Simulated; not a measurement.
**ThAs (Fm-3m): convergence test of the k-point mesh in Python**

Wanted for ThAs (Fm-3m): a convergence test of the k-point mesh.

Program: an electronic-structure code, driven from Python. Level of theory: DFT LDA, plane waves, PAW. These are calculated values, not measurements.

## 1. Starting point

Symmetry: Fm-3m, No. 225, cubic system. The conventional cell has a = 5.972 Å, b = 5.972 Å, c = 5.972 Å, α = 90.00°, β = 90.00°, γ = 90.00°. Around Th (site symmetry m-3m) lie 6 As at 2.99 Å. Around As (site symmetry m-3m) lie 6 Th at 2.99 Å.

No structure file is read: the coordinates are typed or built in the script.

## 2. The script

Contents of kconv_thas.py:

```python
"""Convergence of ThAs with the k-point mesh."""

import dft as az
from pymatgen.core import Lattice, Structure
from pymatgen.io.ase import AseAtomsAdaptor
from tabulate import tabulate

config = {
    "functional": "lda",
    "occupations": "Fermi-Dirac",
    "sigma": 0.05,
}


def main() -> None:
    pmg_structure = Structure(
        Lattice([[0.0, 2.986, 2.986], [2.986, 0.0, 2.986], [2.986, 2.986, 0.0]]),
        ["Th", "As"],
        [
            [0.0, 0.0, 0.0],
            [0.5, 0.5, 0.5],
        ],
    )
    xtal = az.Crystal.from_ase(AseAtomsAdaptor.get_atoms(pmg_structure))

    calc = xtal.calculation()
    calc = calc.functional(config["functional"]).pseudopotentials("paw")
    calc = calc.basis(21 * az.Ha)
    calc = calc.occupations(config["occupations"], width=config["sigma"])

    rows = []
    for value in [0.8, 0.6, 0.5, 0.4, 0.33]:
        r = calc.kpoints(spacing=value).run(threads=1, pin="off").report
        rows.append((value, r["free_energy_ev"] / len(r["lattice"]["sites"]), r["n_iterations"], r["n_kpoints"]))

    print(tabulate(rows, headers=["spacing (1/A)", "F/atom (eV)", "iterations", "k-points"], floatfmt=".4f", tablefmt="github"))

    # differences from the last row
    for row in rows[:-1]:
        shift = 1000 * (row[1] - rows[-1][1])
        print(f"{row[0]}: {shift:+.2f} meV/atom" + ("  (within 1 meV)" if abs(shift) < 1 else ""))


if __name__ == "__main__":
    main()
```

## 3. Running it

The run is started by

```console
python kconv_thas.py
```

What it wrote:

```text
|   spacing (1/A) |   F/atom (eV) |   iterations |   k-points |
|-----------------|---------------|--------------|------------|
|          0.8000 |    -8824.3409 |            7 |          4 |
|          0.6000 |    -8824.4284 |            6 |          8 |
|          0.5000 |    -8824.4284 |            6 |          8 |
|          0.4000 |    -8824.4300 |            6 |         10 |
|          0.3300 |    -8824.4229 |            6 |         16 |
0.8: +82.03 meV/atom
0.6: -5.44 meV/atom
0.5: -5.44 meV/atom
0.4: -7.00 meV/atom
```

Run time: 5.3 s. Hardware: 1 thread of Arm Neoverse V1, shared host; peak memory 0.46 GiB.

## 4. What each run gave

One row for each of the 5 runs:

```csv
run,k spacing,energy from run 5 (meV/atom),SCF cycles,CPU time (s)
1,0.8,82.03,7,0.56
2,0.6,-5.44,6,0.61
3,0.5,-5.44,6,0.61
4,0.4,-7.00,6,0.73
5,0.33,0.00,6,1.1
```

Energies are free energies F = E - TS of the smeared occupations. 

## 5. What came out

| quantity | value |
| --- | --- |
| runs compared | 5 |
| last run but one, from the last | -7.00 meV/atom |
| within 5 meV/atom of the last run from | no earlier run |

**Reading.** The last two runs still differ by 7.0 meV/atom, so the sweep hasn't reached convergence. The error takes both signs: k-point sampling isn't variational, and a metal's Fermi surface makes it slow. The smearing is wide enough that free energy and stress hold a thermal part of the electrons. Spin-orbit coupling, which matters for elements this heavy, is left out. The starting cell is as deposited in a crystallographic database. Shifts are counted from the finest mesh, which is itself no proven limit.
